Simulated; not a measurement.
# HfZrCN (R3m): a series of runs

One crystal, HfZrCN, is run at these levels: PBEsol; tasks: single point.

Everything below comes from runs of the program. Logs are shortened: lines on timing, memory, paths and dates and some standing lists are left out, and cuts for length are marked.

**1. Starting point**

It takes space group R3m (No. 160, trigonal). The conventional cell has a = 3.275 Å, b = 3.275 Å, c = 16.085 Å, α = 90.00°, β = 90.00°, γ = 120.00°. Around Hf (site symmetry 3m) lie 3 C at 2.29 Å and 3 N at 2.30 Å. Zr (site symmetry 3m) has 3 C at 2.32 Å and 3 N at 2.35 Å as nearest neighbours. Around N (site symmetry 3m) lie 3 Hf at 2.30 Å and 3 Zr at 2.35 Å. Around C (site symmetry 3m) lie 3 Hf at 2.29 Å and 3 Zr at 2.32 Å.

The cell comes from a database or a generator and needn't be the stable form of this composition.

**2. Single point, PBEsol, 11.71 Å³/atom (volume scaled by 0.94)**

Contents of input.yaml:

```yaml
crystal:
  lattice:
    - [1.6041772276, 0.9261721542, 5.2521736067]
    - [-1.6041772276, 0.9261721542, 5.2521736067]
    - [0.0, -1.8523443084, 5.2521736067]
  atoms:
    - { symbol: Hf, position: [0.000957, 0.000957, 0.000957] }
    - { symbol: Zr, position: [0.498701, 0.498701, 0.498701] }
    - { symbol: "N", position: [0.2524, 0.2524, 0.2524] }
    - { symbol: C, position: [0.747941, 0.747941, 0.747941] }
kpoints:
  mp_grid: { grid: [9, 9, 9] }
scf:
  occupations: { method: fermi_dirac, width: 0.05 }
hamiltonian:
  xc: pbesol
  pseudopotentials: { kind: all_electron, lapw: { basis_error: 0.001 } }
output:
  forces: true
  stress: true
  eigenvalues: true
```

Potentials or basis: all-electron LAPW, scalar-relativistic.

On the command line:

```console
dft run input.yaml --threads 2 --pin off --max-ram 8192MiB --backend cpu --events-out ev --progress --plain --runs-dir out
```

The program printed:

```text
Warning: RAYON_NUM_THREADS=2 ignored (pool sized by the plan → 2); use --threads N
LAPW: plane waves up to 9.486 Å⁻¹, error target 1.0e-3 eV per atom; small_component_spin mean_spin; C in spheres of 0.940 Å, 6 of its electrons in bands, Dirac shells []; N in spheres of 0.954 Å, 7 of its electrons in bands, Dirac shells []; Zr in spheres of 1.303 Å, 30 of its electrons in bands, Dirac shells []; Hf in spheres of 1.303 Å, 42 of its electrons in bands, Dirac shells [] (how accurate: hamiltonian.pseudopotentials.lapw.basis_error, Limitations)
Engine: dft, x86_64-unknown-linux-gnu
Pseudopotentials: kind: all_electron
Pseudopotential: Hf, LAPW, valence charge 42, lapw/all_electron/scalar/gaussian/Hf, Koelling and Harmon's equation, gaussian nucleus
Pseudopotential: Zr, LAPW, valence charge 30, lapw/all_electron/scalar/gaussian/Zr, Koelling and Harmon's equation, gaussian nucleus
Pseudopotential: N, LAPW, valence charge 7, lapw/all_electron/scalar/gaussian/N, Koelling and Harmon's equation, gaussian nucleus
Pseudopotential: C, LAPW, valence charge 6, lapw/all_electron/scalar/gaussian/C, Koelling and Harmon's equation, gaussian nucleus
Functional definition: PBEsol
  exchange = pbesol_x
  correlation = pbesol_c
Crystal: 4 atoms, lattice volume = 46.820 Å³
Basis set: ecut = 342.8629297286127 eV, 675 PW (Γ), FFT grids on a1−a3, a2−a3, a3, exchange–correlation at level 2
Bands: 51, of which v1, the nominal top of the filled ones, is band 43 counted from 1 (42 counted from 0)
Symmetry: 6 space group operations
Space group: R3m (ITA 160), of the structure as read, at distance tolerance 3.6e-5 Å
k-points: 85 of 729 (time reversal used)
Non-local potential: Hf, projectors of the file, none
Non-local potential: Zr, projectors of the file, none
Non-local potential: N, projectors of the file, none
Non-local potential: C, projectors of the file, none
Initial density: superposition of atomic densities (chi_scale 0.1, normalization cell, long waves kept (reshape's long-wave potential 0.06 eV rms))
Initial wavefunctions: plane waves of lowest kinetic energy (no species holds an atomic orbital)
Functional: x = pbesol(κ = 0.804, μ = 0.12345679012345678), c = pbesol(β = 0.046)
iter 1 solved again at ethr=1.34e-2 eV; its pass at ethr=1.00e-1 eV (dr2=1.14e1 eV) is discarded
SCF iter   1: F=—  HF=-510526.132378 eV  |F-HF|=—  |Δ(HF+E_count)|=         —  Δρ=1.31e-1  dr2=1.14e1  ethr=1.34e-2  ⟨swp⟩=2.0  Hψ=27093  notcnv=0
preconditioner: auto → Kerker (q_TF=auto, 3.013 Å⁻¹)  [metal: Δε(μ)=0.032 eV  Ē_g=18.147 eV  σ=0.050 eV  W_gap=0.16  n_scr=22 (ndim 8)  ℏωp=35.6 eV  f_vac=0.000  D(μ)=1.05/eV (n_scr^D=2)]
iter 2 solved again at ethr=1.27e-3 eV; its pass at ethr=1.34e-2 eV (dr2=1.08e0 eV) is discarded
SCF iter   2: F=—  HF=-510522.257310 eV  |F-HF|=—  |Δ(HF+E_count)|=    3.88e0  Δρ=3.33e-2  dr2=1.08e0  ethr=1.27e-3  ⟨swp⟩=2.0  Hψ=21988  notcnv=0
SCF iter   3: F=—  HF=-510522.138850 eV  |F-HF|=—  |Δ(HF+E_count)|=   1.18e-1  Δρ=3.22e-2  dr2=8.45e-1  ethr=1.27e-3  ⟨swp⟩=2.0  Hψ=12321  notcnv=0
SCF iter   4: F=—  HF=-510522.093645 eV  |F-HF|=—  |Δ(HF+E_count)|=         —  Δρ=1.85e-2  dr2=3.48e-1  ethr=9.94e-4  ⟨swp⟩=2.0  Hψ=12204  notcnv=0
the basis was enlarged: its passes take 731.1 KiB over the memory plan, 2 of 2 planned eigensolver slots
SCF iter   5: F=—  HF=-510521.989464 eV  |F-HF|=—  |Δ(HF+E_count)|=   1.04e-1  Δρ=6.04e-3  dr2=5.72e-2  ethr=4.10e-4  ⟨swp⟩=3.0  Hψ=13895  notcnv=0
SCF iter   6: F=—  HF=-510521.978717 eV  |F-HF|=—  |Δ(HF+E_count)|=   1.07e-2  Δρ=3.06e-3  dr2=9.52e-3  ethr=6.73e-5  ⟨swp⟩=3.0  Hψ=13677  notcnv=0
SCF iter   7: F=—  HF=-510521.977047 eV  |F-HF|=—  |Δ(HF+E_count)|=   1.67e-3  Δρ=1.16e-3  dr2=2.44e-3  ethr=1.12e-5  ⟨swp⟩=2.0  Hψ=13072  notcnv=0
SCF iter   8: F=—  HF=-510521.976470 eV  |F-HF|=—  |Δ(HF+E_count)|=   5.77e-4  Δρ=4.77e-4  dr2=3.83e-4  ethr=2.88e-6  ⟨swp⟩=2.6  Hψ=13126  notcnv=0
SCF iter   9: F=—  HF=-510521.976347 eV  |F-HF|=—  |Δ(HF+E_count)|=   1.22e-4  Δρ=2.39e-4  dr2=4.30e-5  ethr=4.50e-7  ⟨swp⟩=3.0  Hψ=13448  notcnv=0
SCF iter  10: F=—  HF=-510521.976339 eV  |F-HF|=—  |Δ(HF+E_count)|=   8.34e-6  Δρ=8.25e-5  dr2=5.43e-6  ethr=5.06e-8  ⟨swp⟩=2.0  Hψ=13072  notcnv=0
SCF iter  11: F=—  HF=-510521.976339 eV  |F-HF|=—  |Δ(HF+E_count)|=   5.19e-7  Δρ=2.96e-5  dr2=7.35e-7  ethr=6.39e-9  ⟨swp⟩=2.0  Hψ=13072  notcnv=0
SCF iter  12: F=—  HF=-510521.976338 eV  |F-HF|=—  |Δ(HF+E_count)|=   1.64e-7  Δρ=1.67e-5  dr2=2.52e-7  ethr=8.64e-10  ⟨swp⟩=3.0  Hψ=13377  notcnv=0
SCF iter  13: F=-510521.976338 eV  HF=-510521.976338 eV  |F-HF|=5.93e-8  |Δ(HF+E_count)|=   9.70e-8  Δρ=6.61e-6  dr2=2.12e-8  ethr=2.97e-10  ⟨swp⟩=2.0  Hψ=13072  notcnv=0
SCF 1 converged in 13 iterations: F = -510521.976338 eV  dr2 = 2.12e-8
SCF converged after 13 iterations
Free energy (F): -510521.976338 eV
Harris-Foulkes:  -510521.976338 eV  (|F-HF|=5.93e-8)
Internal energy: -510521.966285 eV  (E = F + TS)
E sigma→0 (E₀):  -510521.971311 eV
Entropy (-TS):   -0.010054 eV (-2.513 meV/atom)
Fermi energy:    21.113485 eV
--- Per-component energies (eV) ---
  E_band       = -8909.701650
  E_kinetic    = 559907.691119
  E_xc         = -11675.569803
  E_electrostatic = -1058754.087601  (all electrons and nuclei)
  E_smearing   = -0.010054  (= −TS)
  E_closure    = 0.000000  (closes the sum)
  E_atoms      = -510482.081479  (free atoms, spherical and without spin; not in F)
  Σ components = -510521.976338   (vs F -510521.976338, Δ=0.00e0)
  Basis errors (estimates in eV, not in F): energy 2.4e-4 per atom: plane waves 2.0e-4 (1.1e-4 summed), levels above the bands 2.7e-59, relativity 2.6e-8, radial functions 3.5e-5, core shells 4.9e-7; eigenvalues (radial functions only) 2.7e-6; not estimated: angular momenta, meshes, grids; target (lapw.basis_error) 1.0e-3; muffin-tin radii C 0.940 Å, N 0.954 Å, Zr 1.303 Å, Hf 1.303 Å
--- Forces (eV/Å), atoms counted from 1 ---
  atom   1  Hf     0.00000000    -0.00000000    -0.19269725
  atom   2  Zr     0.00000000     0.00000000     0.26193998
  atom   3  N      0.00000000    -0.00000000    -0.28684523
  atom   4  C      0.00000000     0.00000000     0.21760143
  max |Σ_I F_I| component: 1.07e-6 eV/Å
--- Stress (GPa, compression-positive) ---
        8.576511       0.000000       0.000000
       -0.000000       8.576511      -0.000000
        0.000000       0.000000       8.370365
  P = ⅓ Tr σ = 8.5078 GPa (85.078 kbar)
--- Band table (eV; the first three rows and the last of 85) ---
  k-point 0: bands = ["-376.9065", "-354.4016", "-351.7489", "-351.7461", "-351.7461", "-290.0358", "-290.0352", "-290.0352", "-242.3413", "-179.8355", "-179.8331", "-179.8331", "-179.8233", "-179.8233", "-147.4684", "-147.4678", "-147.4678", "-147.4627", "-147.4627", "-40.6349", "-27.6241", "-9.6297", "-9.1376", "-9.1376", "-5.8863", "-5.3760", "-5.3760", "5.5129", "9.2716", "9.4268", "9.4298", "9.4298", "9.4722", "9.4722", "9.5086", "10.8049", "13.7701", "16.2077", "16.2077", "20.0172", "20.2523", "20.2523", "21.3092", "21.3460", "21.3460", "23.4674", "23.4674", "25.3076", "25.4001", "25.4001", "25.9644"]
  k-point 1: bands = ["-376.9065", "-354.4016", "-351.7489", "-351.7461", "-351.7461", "-290.0358", "-290.0352", "-290.0352", "-242.3413", "-179.8355", "-179.8331", "-179.8331", "-179.8233", "-179.8233", "-147.4684", "-147.4678", "-147.4678", "-147.4627", "-147.4627", "-40.6304", "-27.6116", "-9.6061", "-9.2233", "-9.1558", "-5.8734", "-5.4938", "-5.4002", "5.6762", "9.2877", "9.4294", "9.4333", "9.4344", "9.4667", "9.4710", "9.5000", "10.6670", "14.1066", "16.3281", "16.3909", "18.8358", "19.4096", "19.6515", "21.1800", "22.0848", "22.1023", "23.8853", "24.3544", "24.6099", "25.2619", "25.5870", "26.8342"]
  k-point 2: bands = ["-376.9065", "-354.4016", "-351.7489", "-351.7461", "-351.7461", "-290.0358", "-290.0352", "-290.0352", "-242.3413", "-179.8355", "-179.8331", "-179.8331", "-179.8233", "-179.8233", "-147.4684", "-147.4678", "-147.4678", "-147.4627", "-147.4627", "-40.6188", "-27.5800", "-9.5469", "-9.4333", "-9.2017", "-5.8432", "-5.7771", "-5.4609", "6.0140", "9.3342", "9.4385", "9.4457", "9.4488", "9.4559", "9.4668", "9.4813", "10.5361", "14.8354", "16.3045", "16.5879", "17.4803", "18.4246", "18.9644", "20.9458", "23.2461", "23.3285", "23.6669", "24.8237", "25.0656", "25.2643", "26.1507", "28.5596"]
  k-point 84: bands = ["-376.9065", "-354.4016", "-351.7489", "-351.7461", "-351.7461", "-290.0358", "-290.0352", "-290.0352", "-242.3413", "-179.8355", "-179.8331", "-179.8331", "-179.8233", "-179.8233", "-147.4684", "-147.4678", "-147.4678", "-147.4627", "-147.4627", "-40.6303", "-27.6123", "-9.5562", "-9.2262", "-9.1558", "-5.9706", "-5.4892", "-5.4006", "5.9800", "9.3082", "9.4282", "9.4317", "9.4364", "9.4660", "9.4699", "9.5001", "10.0434", "15.9063", "16.1288", "16.8010", "17.4464", "18.2871", "18.5583", "21.3326", "22.6528", "22.7505", "23.8795", "23.9633", "24.4378", "25.6485", "25.9088", "27.7814"]
```

Run time: 68 s. Hardware: 2 threads of Intel Xeon Platinum 8375C at 2.90GHz (Ice Lake), shared host; peak memory 0.81 GiB.

Results:

* Free energy: -510521.9763 eV
* Pressure: 8.5 GPa
* Largest force: 0.287 eV/Å
* Band gap on the k mesh: none (metal or under the smearing width)

**3. Single point, PBEsol, 11.95 Å³/atom (volume scaled by 0.96)**

Changes to input.yaml since step 2:

```diff
@@ -2,5 +2,5 @@
   lattice:
-    - [1.6041772276, 0.9261721542, 5.2521736067]
-    - [-1.6041772276, 0.9261721542, 5.2521736067]
-    - [0.0, -1.8523443084, 5.2521736067]
+    - [1.6154746226, 0.9326947082, 5.2891619634]
+    - [-1.6154746226, 0.9326947082, 5.2891619634]
+    - [0.0, -1.8653894165, 5.2891619634]
   atoms:
```

Potentials or basis: all-electron LAPW, scalar-relativistic.

On the command line:

```console
dft run input.yaml --threads 2 --pin off --max-ram 8192MiB --backend cpu --events-out ev --progress --plain --runs-dir out
```

Wall time 74 s (2 threads of Intel Xeon Platinum 8375C at 2.90GHz (Ice Lake), shared host); peak memory 0.81 GiB.

Results (log left out):

```yaml
Free_energy: -510522.0104 eV
Pressure: 2.6 GPa
Largest_force: 0.262 eV/Å
Band_gap_on_the_k_mesh: none (metal or under the smearing width)
```

**4. Single point, PBEsol, 12.20 Å³/atom (volume scaled by 0.98)**

Changes to input.yaml since step 3:

```diff
@@ -2,5 +2,5 @@
   lattice:
-    - [1.6154746226, 0.9326947082, 5.2891619634]
-    - [-1.6154746226, 0.9326947082, 5.2891619634]
-    - [0.0, -1.8653894165, 5.2891619634]
+    - [1.6266161789, 0.9391272888, 5.3256400952]
+    - [-1.6266161789, 0.9391272888, 5.3256400952]
+    - [0.0, -1.8782545776, 5.3256400952]
   atoms:
```

On the command line:

```console
dft run input.yaml --threads 2 --pin off --max-ram 8192MiB --backend cpu --events-out ev --progress --plain --runs-dir out
```

Run time: 72 s. Hardware: 2 threads of Intel Xeon Platinum 8375C at 2.90GHz (Ice Lake), shared host; peak memory 0.8 GiB.

It converged, with:

* Free energy: -510522.0095 eV
* Pressure: -2.8 GPa
* Largest force: 0.238 eV/Å
* Band gap on the k mesh: none (metal or under the smearing width)

**5. Single point, PBEsol, 12.45 Å³/atom**

Changes to input.yaml since step 4:

```diff
@@ -2,5 +2,5 @@
   lattice:
-    - [1.6266161789, 0.9391272888, 5.3256400952]
-    - [-1.6266161789, 0.9391272888, 5.3256400952]
-    - [0.0, -1.8782545776, 5.3256400952]
+    - [1.6376071622, 0.9454729359, 5.3616252415]
+    - [-1.6376071622, 0.9454729359, 5.3616252415]
+    - [0.0, -1.8909458719, 5.3616252415]
   atoms:
```

On the command line:

```console
dft run input.yaml --threads 2 --pin off --max-ram 8192MiB --backend cpu --events-out ev --progress --plain --runs-dir out
```

Wall time 62 s (2 threads of Intel Xeon Platinum 8375C at 2.90GHz (Ice Lake), shared host); peak memory 0.79 GiB.

The run converged. Its results:

* Free energy: -510521.9771 eV
* Pressure: -7.6 GPa
* Largest force: 0.215 eV/Å
* Band gap on the k mesh: none (metal or under the smearing width)

**6. Single point, PBEsol, 12.70 Å³/atom (volume scaled by 1.02)**

Changes to input.yaml since step 5:

```diff
@@ -2,5 +2,5 @@
   lattice:
-    - [1.6376071622, 0.9454729359, 5.3616252415]
-    - [-1.6376071622, 0.9454729359, 5.3616252415]
-    - [0.0, -1.8909458719, 5.3616252415]
+    - [1.6484525588, 0.9517345286, 5.3971337282]
+    - [-1.6484525588, 0.9517345286, 5.3971337282]
+    - [0.0, -1.9034690572, 5.3971337282]
   atoms:
```

Potentials or basis: all-electron LAPW, scalar-relativistic.

On the command line:

```console
dft run input.yaml --threads 2 --pin off --max-ram 8192MiB --backend cpu --events-out ev --progress --plain --runs-dir out
```

Wall time 66 s (2 threads of Intel Xeon Platinum 8375C at 2.90GHz (Ice Lake), shared host); peak memory 0.8 GiB.

It converged, with:

- Free energy: -510521.9164 eV
- Pressure: -11.9 GPa
- Largest force: 0.193 eV/Å
- Band gap on the k mesh: none (metal or under the smearing width)

**7. Single point, PBEsol, 12.95 Å³/atom (volume scaled by 1.04)**

Changes to input.yaml since step 6:

```diff
@@ -2,5 +2,5 @@
   lattice:
-    - [1.6484525588, 0.9517345286, 5.3971337282]
-    - [-1.6484525588, 0.9517345286, 5.3971337282]
-    - [0.0, -1.9034690572, 5.3971337282]
+    - [1.6591570961, 0.9579147961, 5.4321810332]
+    - [-1.6591570961, 0.9579147961, 5.4321810332]
+    - [0.0, -1.9158295922, 5.4321810332]
   atoms:
```

On the command line:

```console
dft run input.yaml --threads 2 --pin off --max-ram 8192MiB --backend cpu --events-out ev --progress --plain --runs-dir out
```

It took 69 s on 2 threads of Intel Xeon Platinum 8375C at 2.90GHz (Ice Lake), shared host; peak memory 0.8 GiB.

Results (log left out):

| Property | Result |
| --- | --- |
| Free energy | -510521.8302 eV |
| Pressure | -15.8 GPa |
| Largest force | 0.172 eV/Å |
| Band gap on the k mesh | none (metal or under the smearing width) |

**8. Single point, PBEsol, 13.20 Å³/atom (volume scaled by 1.06)**

Changes to input.yaml since step 7:

```diff
@@ -2,5 +2,5 @@
   lattice:
-    - [1.6591570961, 0.9579147961, 5.4321810332]
-    - [-1.6591570961, 0.9579147961, 5.4321810332]
-    - [0.0, -1.9158295922, 5.4321810332]
+    - [1.6697252607, 0.9640163287, 5.4667818453]
+    - [-1.6697252607, 0.9640163287, 5.4667818453]
+    - [0.0, -1.9280326575, 5.4667818453]
   atoms:
```

On the command line:

```console
dft run input.yaml --threads 2 --pin off --max-ram 8192MiB --backend cpu --events-out ev --progress --plain --runs-dir out
```

It took 67 s on 2 threads of Intel Xeon Platinum 8375C at 2.90GHz (Ice Lake), shared host; peak memory 0.79 GiB.

Results (log left out):

| Quantity | Value |
| --- | --- |
| Free energy | -510521.7212 eV |
| Pressure | -19.3 GPa |
| Largest force | 0.152 eV/Å |
| Band gap on the k mesh | none (metal or under the smearing width) |
